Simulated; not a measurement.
# Eu3Te (Pm-3m) in the unnamed code: convergence with wavefunction cutoff

Aim: find how far wavefunction cutoff must go before the results for Eu3Te settle, at PBE. This setting moves, with any that are tied to it; all else stays.

Everything below comes from runs of the unnamed code. Logs are shortened: lines on timing, memory, paths and dates and some standing lists are left out, and cuts for length are marked.

## 1. Starting point

It takes space group Pm-3m (No. 221, cubic). The conventional cell has a = 5.156 Å, b = 5.156 Å, c = 5.156 Å, α = 90.00°, β = 90.00°, γ = 90.00°. Eu (site symmetry 4/mmm) is surrounded by 8 Eu at 3.65 Å and 4 Te at 3.65 Å. Te (site symmetry m-3m) is surrounded by 12 Eu at 3.65 Å.

The cell comes from a database or a generator and needn't be the stable form of this composition.

## 2. With wavefunction cutoff 400 eV

Input file input.yaml:

```yaml
crystal:
  lattice:
    - [5.155859, 0.0, 0.0]
    - [0.0, 5.155859, 0.0]
    - [0.0, 0.0, 5.155859]
  atoms:
    - { symbol: Eu, position: [0.5, 0.5, 0.0], spin: 7.0 }
    - { symbol: Eu, position: [0.5, 0.0, 0.5], spin: 7.0 }
    - { symbol: Eu, position: [0.0, 0.5, 0.5], spin: 7.0 }
    - { symbol: Te, position: [0.0, 0.0, 0.0] }
hamiltonian:
  xc: pbe
  pseudopotentials: { kind: paw, source: jth }
magnetization:
  spin_polarized: true
kpoints:
  mp_grid: { grid: [5, 5, 5] }
scf:
  occupations: { method: fermi_dirac, width: 0.1 }
output:
  forces: true
  stress: true
  eigenvalues: true
basis:
  ecutwfc: "400 eV"
```

Potentials or basis: JTH PAW.

The run is started by

```
> dft run input.yaml --threads 2 --pin off --max-ram 5632MiB --backend cpu --events-out ev --progress --plain --runs-dir out
```

It took 8.2 s on 2 threads of Arm Neoverse V1, shared host; peak memory 0.47 GiB.

Results:

| Property | Result |
| --- | --- |
| Free energy | -31162.0153 eV |
| Pressure | -1.5 GPa |
| Band gap on the k mesh | none (metal or under the smearing width) |
| Net moment | 22.67 μB per cell |
| Absolute moment | 22.83 μB per cell |
| Site moments | Eu +7.17; Te -0.05 μB |

## 3. With wavefunction cutoff 500 eV

Edit input.yaml of step 2 so:

```diff
@@ -24,2 +24,2 @@
 basis:
-  ecutwfc: "400 eV"
+  ecutwfc: "500 eV"
```

Potentials or basis: JTH PAW.

The run is started by

```
> dft run input.yaml --threads 2 --pin off --max-ram 5632MiB --backend cpu --events-out ev --progress --plain --runs-dir out
```

Run time: 10 s. Hardware: 2 threads of Arm Neoverse V1, shared host; peak memory 0.53 GiB.

What came out:

```
Free energy            : -31162.0389 eV
Pressure               : -1.5 GPa
Band gap on the k mesh : none (metal or under the smearing width)
Net moment             : 22.67 μB per cell
Absolute moment        : 22.83 μB per cell
Site moments           : Eu +7.17; Te -0.05 μB
```

## 4. With wavefunction cutoff 600 eV

Edit input.yaml of step 3 so:

```diff
@@ -24,2 +24,2 @@
 basis:
-  ecutwfc: "500 eV"
+  ecutwfc: "600 eV"
```

The run is started by

```
> dft run input.yaml --threads 2 --pin off --max-ram 5632MiB --backend cpu --events-out ev --progress --plain --runs-dir out
```

It took 13 s on 2 threads of Arm Neoverse V1, shared host; peak memory 0.6 GiB.

Results:

```yaml
Free_energy: -31162.0437 eV
Pressure: -1.5 GPa
Band_gap_on_the_k_mesh: none (metal or under the smearing width)
Net_moment: 22.67 μB per cell
Absolute_moment: 22.83 μB per cell
Site_moments: Eu +7.17; Te -0.05 μB
```

## 5. With wavefunction cutoff 700 eV

Edit input.yaml of step 4 so:

```diff
@@ -24,2 +24,2 @@
 basis:
-  ecutwfc: "600 eV"
+  ecutwfc: "700 eV"
```

The run is started by

```
> dft run input.yaml --threads 2 --pin off --max-ram 5632MiB --backend cpu --events-out ev --progress --plain --runs-dir out
```

Run time: 15 s. Hardware: 2 threads of Arm Neoverse V1, shared host; peak memory 0.66 GiB.

What came out:

* Free energy: -31162.0476 eV
* Pressure: -1.5 GPa
* Band gap on the k mesh: none (metal or under the smearing width)
* Net moment: 22.67 μB per cell
* Absolute moment: 22.83 μB per cell
* Site moments: Eu +7.17; Te -0.05 μB

## 6. With wavefunction cutoff 850 eV

Edit input.yaml of step 5 so:

```diff
@@ -24,2 +24,2 @@
 basis:
-  ecutwfc: "700 eV"
+  ecutwfc: "850 eV"
```

Potentials or basis: JTH PAW.

The run is started by

```
> dft run input.yaml --threads 2 --pin off --max-ram 5632MiB --backend cpu --events-out ev --progress --plain --runs-dir out
```

Wall time 20 s (2 threads of Arm Neoverse V1, shared host); peak memory 0.79 GiB.

The run converged. Its results:

```yaml
Free_energy: -31162.0485 eV
Pressure: -1.5 GPa
Band_gap_on_the_k_mesh: none (metal or under the smearing width)
Net_moment: 22.67 μB per cell
Absolute_moment: 22.83 μB per cell
Site_moments: Eu +7.17; Te -0.05 μB
```

## 7. With wavefunction cutoff 1000 eV

Edit input.yaml of step 6 so:

```diff
@@ -24,2 +24,2 @@
 basis:
-  ecutwfc: "850 eV"
+  ecutwfc: "1000 eV"
```

The run is started by

```
> dft run input.yaml --threads 2 --pin off --max-ram 5632MiB --backend cpu --events-out ev --progress --plain --runs-dir out
```

Run time: 27 s. Hardware: 2 threads of Arm Neoverse V1, shared host; peak memory 0.92 GiB.

It converged, with:

```yaml
Free_energy: -31162.0495 eV
Pressure: -1.5 GPa
Band_gap_on_the_k_mesh: none (metal or under the smearing width)
Net_moment: 22.67 μB per cell
Absolute_moment: 22.83 μB per cell
Site_moments: Eu +7.17; Te -0.05 μB
```

## 8. With wavefunction cutoff 1200 eV

Edit input.yaml of step 7 so:

```diff
@@ -24,2 +24,2 @@
 basis:
-  ecutwfc: "1000 eV"
+  ecutwfc: "1200 eV"
```

The run is started by

```
> dft run input.yaml --threads 2 --pin off --max-ram 5632MiB --backend cpu --events-out ev --progress --plain --runs-dir out
```

It took 32 s on 2 threads of Arm Neoverse V1, shared host; peak memory 1.1 GiB.

The run converged. Its results:

* Free energy: -31162.0498 eV
* Pressure: -1.5 GPa
* Band gap on the k mesh: none (metal or under the smearing width)
* Net moment: 22.67 μB per cell
* Absolute moment: 22.83 μB per cell
* Site moments: Eu +7.17; Te -0.05 μB

## 9. With wavefunction cutoff 1400 eV

Edit input.yaml of step 8 so:

```diff
@@ -24,2 +24,2 @@
 basis:
-  ecutwfc: "1200 eV"
+  ecutwfc: "1400 eV"
```

Potentials or basis: JTH PAW.

The run is started by

```
> dft run input.yaml --threads 2 --pin off --max-ram 5632MiB --backend cpu --events-out ev --progress --plain --runs-dir out
```

Run time: 38 s. Hardware: 2 threads of Arm Neoverse V1, shared host; peak memory 1.3 GiB.

It converged, with:

| Item | Value |
| --- | --- |
| Free energy | -31162.0501 eV |
| Pressure | -1.5 GPa |
| Band gap on the k mesh | none (metal or under the smearing width) |
| Net moment | 22.67 μB per cell |
| Absolute moment | 22.83 μB per cell |
| Site moments | Eu +7.17; Te -0.05 μB |

## 10. With wavefunction cutoff 1700 eV

Edit input.yaml of step 9 so:

```diff
@@ -24,2 +24,2 @@
 basis:
-  ecutwfc: "1400 eV"
+  ecutwfc: "1700 eV"
```

Potentials or basis: JTH PAW.

The run is started by

```
> dft run input.yaml --threads 2 --pin off --max-ram 5632MiB --backend cpu --events-out ev --progress --plain --runs-dir out
```

Log:

```text
Warning: the checks of this Eu dataset prove no rule for summing its radial tables, as where they were carried onto another mesh than they were made on, and Gregory's rule is taken, under which a leading mesh point left out moves its sums only by what lay on the interval it spanned. That does not make them correct, and they differ from Quantum ESPRESSO's on this file; a re-export a fraction of a mesh step off can move them. hamiltonian.pseudopotentials.radial_quadrature: simpson_from_first_knot sums it by `pw.x`'s rule; on a PAW file no value gives `pw.x`'s numbers. What more to know: hamiltonian.pseudopotentials.radial_quadrature, in the input reference
Warning: the checks of this Te dataset prove no rule for summing its radial tables, as where they were carried onto another mesh than they were made on, and Gregory's rule is taken, under which a leading mesh point left out moves its sums only by what lay on the interval it spanned. That does not make them correct, and they differ from Quantum ESPRESSO's on this file; a re-export a fraction of a mesh step off can move them. hamiltonian.pseudopotentials.radial_quadrature: simpson_from_first_knot sums it by `pw.x`'s rule; on a PAW file no value gives `pw.x`'s numbers. What more to know: hamiltonian.pseudopotentials.radial_quadrature, in the input reference
Warning: RAYON_NUM_THREADS=2 ignored (pool sized by the plan → 2); use --threads N
band count auto-derived: 48 (N_el = 57.0; filled up to band 29; 47 by the electrons, moments and atoms)
Engine: dft, aarch64-unknown-linux-gnu
Pseudopotentials: kind: paw
Pseudopotential: Eu, paw, valence charge 17, recommended cutoff 690 eV (normal), Eu.paw
Pseudopotential: Te, paw, valence charge 6, recommended cutoff 540 eV (normal), Te.paw
Functional definition: PBE
  parameter kappa = 0.804
  parameter beta = 0.06672455060314922
  exchange = pbe_x(kappa = kappa, mu = beta*pi^2/3)
  correlation = pbe_c(beta = beta)
Crystal: 4 atoms, lattice volume = 137.058 Å³
Basis set: ecut = 1700 eV, 21879 PW (Γ), exchange–correlation on 144×144×144 points (8 copies of the dense FFT grid, shifted against one another)
Bands: 48, of which v1, the nominal top of the filled ones, is band 29 counted from 1 (28 counted from 0)
Symmetry: 48 space group operations
Space group: Pm-3m (ITA 221), of the structure as read, at distance tolerance 5.2e-5 Å
Magnetic group: BNS 221.92 (UNI 1594), of the structure as read, at distance tolerance 5.2e-5 Å
k-points: 10 of 125
Non-local potential: Eu, projectors of the file, l = 0: 2, l = 1: 2, l = 2: 2, l = 3: 2
Non-local potential: Te, projectors of the file, l = 0: 2, l = 1: 2
PAW form: soft (Blöchl's): semilocal exchange-correlation on the pseudo side does not see the compensation charge
PAW one-centre angular grid: Eu, 590 points (default); XC on 64 Gauss nodes
PAW one-centre angular grid: Te, 110 points (default); XC on 64 Gauss nodes
Initial density: superposition of atomic densities (chi_scale 0.1, normalization cell)
Starting moments: Σ|m| = 21 μB on 3 of 4 sites
Initial wavefunctions: pseudopotential atomic-orbital guess
Functional: x = pbe(κ = 0.804, μ = 0.2195149727645171), c = pbe(β = 0.06672455060314922)
SCF iter   1: F=—  HF=-31157.279766 eV  |F-HF|=—  |Δ(HF+E_count)|=         —  Δρ=3.30e-2 (↑2.26e-2 ↓3.30e-2)  dr2=2.25e0  dr2_m=4.67e-1  M=21.659 μB ∫|m|=21.798 μB  β_m=0.30  ethr=3.10e-3  ⟨swp⟩=7.1  Hψ=4601  notcnv=0
[... 16 lines left out ...]
SCF 1 converged in 13 iterations: F = -31162.050216 eV  dr2 = 2.00e-9
SCF converged after 13 iterations
Magnetization: 22.6656 μB (39.8328 up, 17.1672 down)
Absolute magnetization: 22.8299 μB (∫|ρ↑−ρ↓|, with the PAW one-centre terms)
Spin contamination: 0.0405 ħ² per cell (⟨S²⟩ above its minimum at these occupations)
Per-site moments (μB) at R_I (Å): [(7.174850423085194, 1.503868930468448), (7.1748504230852115, 1.503868930468448), (7.174850423085222, 1.503868930468448), (-0.048662607619539416, 1.503868930468448)]
Free energy (F): -31162.050216 eV
Harris-Foulkes:  -31162.050216 eV  (|F-HF|=2.02e-9)
Internal energy: -31161.825240 eV  (E = F + TS)
E sigma→0 (E₀):  -31161.937728 eV
Entropy (-TS):   -0.224976 eV (-56.244 meV/atom)
Fermi energy:    11.115904 eV
--- Per-component energies (eV) ---
  E_band       = -20.038770
  E_kinetic    = 997.445549
  E_local      = -4348.252204  (includes V_loc(G=0)·N_el)
  E_nonlocal   = -524.743603
  E_hartree    = 2216.279118
  E_xc         = -578.389779
  E_vxc        = -691.006906  (∫ρ·V_xc dr)
  E_paw        = -23438.024283  (= ΣΔE_a)
  E_vpaw       = 113.957208  (= ΣTr[D̂ρ^β])
  E_aug_tail   = 0.000020  (compensation charges beyond the density's cutoff)
  E_ewald      = -5486.140057
  E_smearing   = -0.224976  (= −TS)
  E_closure    = -0.000000  (closes the sum)
  Σ components = -31162.050216   (vs F -31162.050216, Δ=0.00e0)
--- Forces (eV/Å), atoms counted from 1 ---
  atom   1  Eu     0.00000000    -0.00000000     0.00000000
  atom   2  Eu     0.00000000    -0.00000000     0.00000000
  atom   3  Eu     0.00000000     0.00000000     0.00000000
  atom   4  Te    -0.00000000    -0.00000000     0.00000000
  max |Σ_I F_I| component: 9.37e-29 eV/Å
--- Stress (GPa, compression-positive) ---
       -1.547770      -0.000000      -0.000000
       -0.000000      -1.547770       0.000000
        0.000000       0.000000      -1.547770
  P = ⅓ Tr σ = -1.5478 GPa (-15.478 kbar)
--- Band table (eV; the first three rows and the last of 20) ---
  k-point 0 ↑: bands = ["-30.8153", "-30.7367", "-30.7367", "-9.8728", "-9.8728", "-9.8728", "-9.5677", "-9.5677", "-9.5677", "-9.2888", "-9.2888", "-9.2888", "-0.7247", "7.8042", "8.1066", "8.1066", "8.1066", "9.5041", "9.5041", "10.2507", "10.2507", "10.2507", "10.4040", "10.5041", "10.5041", "10.5041", "10.5310", "10.5310", "10.5310", "10.5873", "10.5873", "10.5873", "10.6547", "10.6547", "10.6547", "10.6804", "10.6804", "10.6846", "10.6846", "10.6846", "10.7269", "10.7269", "10.7269", "10.7481", "13.5718", "13.5718", "13.5718", "15.6355"]
  k-point 1 ↑: bands = ["-30.8087", "-30.7433", "-30.7367", "-9.8431", "-9.8431", "-9.8316", "-9.5789", "-9.5789", "-9.5723", "-9.3476", "-9.3099", "-9.3099", "-0.6502", "6.9844", "7.9308", "7.9308", "8.4913", "9.8011", "10.0323", "10.2883", "10.4021", "10.4258", "10.4258", "10.5082", "10.5126", "10.5126", "10.5126", "10.5438", "10.5438", "10.5694", "10.5904", "10.5904", "10.6522", "10.6522", "10.6647", "10.6699", "10.6699", "10.6802", "10.7029", "10.7781", "10.8113", "10.9414", "10.9414", "11.3883", "13.2266", "13.9004", "13.9004", "14.7790"]
  k-point 2 ↑: bands = ["-30.7934", "-30.7586", "-30.7366", "-9.7787", "-9.7787", "-9.7297", "-9.6129", "-9.6129", "-9.5799", "-9.4776", "-9.3444", "-9.3444", "-0.5234", "6.2136", "7.7061", "7.7061", "9.3010", "10.2798", "10.3188", "10.3323", "10.3977", "10.4594", "10.4818", "10.4818", "10.4996", "10.5357", "10.5357", "10.5665", "10.5665", "10.5959", "10.5963", "10.5963", "10.6252", "10.6252", "10.6390", "10.6393", "10.6393", "10.6798", "10.9919", "11.0332", "11.0387", "11.7687", "11.7687", "12.0089", "12.6360", "13.3817", "13.3817", "13.6938"]
  k-point 9 ↓: bands = ["-27.6372", "-27.6281", "-27.6281", "-7.6174", "-7.4927", "-7.4865", "-7.4865", "-6.9650", "-6.9650", "-6.9496", "-6.8193", "-6.8193", "-0.5374", "7.5322", "7.7812", "7.7812", "10.7341", "10.8632", "10.8632", "12.9268", "13.2267", "13.5676", "13.5676", "14.0477", "14.3688", "14.4911", "14.4911", "14.8662", "14.8662", "14.8867", "15.0013", "15.0013", "15.0754", "15.1163", "15.1163", "15.1628", "15.2929", "15.2929", "15.3544", "15.3581", "15.3766", "15.3766", "15.4882", "15.4882", "15.4936", "15.4936", "15.4960", "15.5569"]
```

Wall time 55 s (2 threads of Arm Neoverse V1, shared host); peak memory 1.7 GiB.

What came out:

```yaml
Free_energy: -31162.0502 eV
Pressure: -1.5 GPa
Band_gap_on_the_k_mesh: none (metal or under the smearing width)
Net_moment: 22.67 μB per cell
Absolute_moment: 22.83 μB per cell
Site_moments: Eu +7.17; Te -0.05 μB
```

## 11. Result

```
wavefunction cutoff  energy less the tightest run, at zero smearing (meV/atom)  SCF cycles  CPU time (s)  peak memory (GiB)
             400 eV                                                       8.70          13            15               0.47
             500 eV                                                       2.82          13            19               0.53
             600 eV                                                       1.64          13            25                0.6
             700 eV                                                       0.66          13            29               0.66
             850 eV                                                       0.42          13            38               0.79
            1000 eV                                                       0.18          13            49               0.92
            1200 eV                                                       0.10          13            61                1.1
            1400 eV                                                       0.04          13            72                1.3
            1700 eV                                                       0.00          13           100                1.7
```

Against the tightest run, the energy stays within 1 meV/atom from 700 eV on. The tightest run that finished is the yardstick and may itself not be fully converged.

Caveats: spin-orbit coupling is left out, which moves the levels of the heavy elements; without U or exact exchange the f levels are misplaced, which can close gaps and shift moments and volumes.
